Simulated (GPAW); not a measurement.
Here is a GPAW 26.7.0 calculation.

Contents of run.py:

```python
from ase import Atoms
from ase.filters import FrechetCellFilter
from ase.io import write
from ase.optimize import BFGS
from gpaw import GPAW, PW, setup_paths

setup_paths.insert(0, '.')

atoms = Atoms(['Hf', 'Te', 'S'],
              cell=[[3.8153823525, 0.0, 0.0],
                    [-1.9076911762, 3.3042180424, 0.0],
                    [0.0, 0.0, 6.6061161862]],
              scaled_positions=[[0.3333333333, 0.6666666667, 0.02986153],
                                [0.0, 0.0, 0.74742521],
                                [0.6666666667, 0.3333333333, 0.22271426]],
              pbc=True)

calc = GPAW(mode=PW(600),
            xc='PBEsol',
            kpts={'size': (6, 6, 3), 'gamma': True},
            occupations={'name': 'fermi-dirac', 'width': 0.05},
            nbands=24,
            convergence={'density': 1e-05, 'forces': 0.0001},
            maxiter=150,
            txt='gpaw.txt')
atoms.calc = calc
opt = BFGS(FrechetCellFilter(atoms), trajectory='relax.traj', logfile='-')
done = opt.run(fmax=0.02, steps=60)
calc.write('gs.gpw')
write('result.traj', atoms)
print('Converged:', done)
print('Cell:', atoms.cell.cellpar().round(4))
print('Volume:', round(atoms.get_volume(), 4))
print(atoms.get_scaled_positions().round(5))
```

Potentials or basis: PAW data sets generated in the run's folder for this functional, pw.

Run with:

```sh
$ gpaw-setup -f PBEsol Hf S Te
$ OMP_NUM_THREADS=1 python run.py
```

**Question.** What does it give for the relaxed volume?

**Answer.** 25.55 Å³/atom.

**Question.** Estimate the relaxed cell.

**Answer.** a = 3.716 Å, b = 3.716 Å, c = 6.412 Å, α = 90.00°, β = 90.00°, γ = 120.00°.

**Question.** What does it give for the band gap on the k mesh?

**Answer.** None (metal or under the smearing width).

**Question.** Predict the space group after relaxing (to 0.05 Å).

**Answer.** P3m1 (No. 156).

Step by step:
```csv
step,energy change (eV),largest force (eV/Å),pressure (GPa),volume (Å³)
1,0.0000,0.0984,-1.89,83.28
2,-0.0057,0.0969,-1.58,82.89
3,-0.0266,0.3974,0.57,80.20
4,-0.0302,0.3514,0.47,80.10
5,-0.0415,0.0281,-0.13,79.27
6,-0.0417,0.0255,-0.15,79.41
7,-0.0418,0.0289,-0.12,79.38
8,-0.0423,0.0935,0.02,79.09
9,-0.0429,0.1310,0.11,78.73
10,-0.0440,0.1782,0.24,77.90
11,-0.0452,0.1854,0.29,76.98
12,-0.0462,0.1140,0.18,76.48
13,-0.0466,0.0207,0.02,76.58
14,-0.0467,0.0027,0.00,76.66
```

Caveat: the real-space grid changes only in steps as the cell moves; this functional lacks dispersion, which binds the layers, so the pressure and a relaxed spacing across them are unreliable. Spin-orbit coupling is left out, which matters for the levels of Hf, Te.

Cost: the PBEsol cell relaxation behind this (3 atoms in its input) took 2.1 min of wall time on one thread of AMD EPYC 9R45 (Zen 5). The host was shared, so the time is rough.
